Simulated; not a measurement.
**Nb2CN under changes of volume**

One of the cells (11.340 Å³/atom); the others are scaled copies at fixed shape and fractional positions:

```
CELL_PARAMETERS angstrom
1.58842 0.91707 5.18997
-1.58842 0.91707 5.18997
0.00000 -1.83414 5.18997
ATOMIC_POSITIONS crystal
Nb 0.25660 0.25660 0.25660
Nb 0.74340 0.74340 0.74340
N 0.50000 0.50000 0.50000
C 0.00000 0.00000 0.00000
```

The cell comes from a database or a generator and needn't be the stable form of this composition.

- Program: an electronic-structure code
- Functional: LDA
- Potentials or basis: built-in PAW
- Cutoff: 420 eV (not typed: the program's choice for these potentials)
- k mesh: 10 × 10 × 10
- Occupations: fermi-dirac, width 0.05 eV
- Spin: no spin polarisation

```csv
volume (Å³/atom),energy over the lowest point (meV/atom),pressure (GPa),largest force (eV/Å)
10.660,0.00,0.9,0.539
10.887,3.74,-6.0,0.375
11.113,?,?,?
11.340,37.84,-17.6,0.080
11.567,66.32,-22.5,0.052
11.794,101.35,-26.9,0.175
12.021,142.25,-30.8,0.289
```

Question: What does the run at 11.113 Å³/atom give?

Answer: Energy over the lowest point 16.69 meV/atom; pressure -12.1 GPa; largest force 0.222 eV/Å.

Worked out: A Birch-Murnaghan fit of order 3 (a polynomial in V^(-2/3)) to the other rows has its minimum at 10.69 Å³/atom with B0 = V·E''(V) = 339 GPa and B' = 4.4 at fixed shape and positions, which overstates the stiffness. It gives 16.66 meV/atom at 11.113 Å³/atom, against the run's 16.69, and -dE/dV = -12.1 GPa, against -12.1.

Energies are extrapolated to zero smearing.

Caveats: the PAW data sets come from PBE, with cores solved anew for the run's functional, which leaves a small shift of forces and pressure.

Time and hardware: 7 timed runs behind this (LDA single point; inputs of 4 atoms) took 2.4 to 3.8 s of wall time each (median 2.5 s), on 2 threads of Intel Xeon Platinum 8375C (Ice Lake). Launch command: `dft run input.yaml --threads 2 --pin off --max-ram 5632MiB --backend cpu --events-out ev --progress --plain --runs-dir out`. The hosts were shared, and the program was a development build.
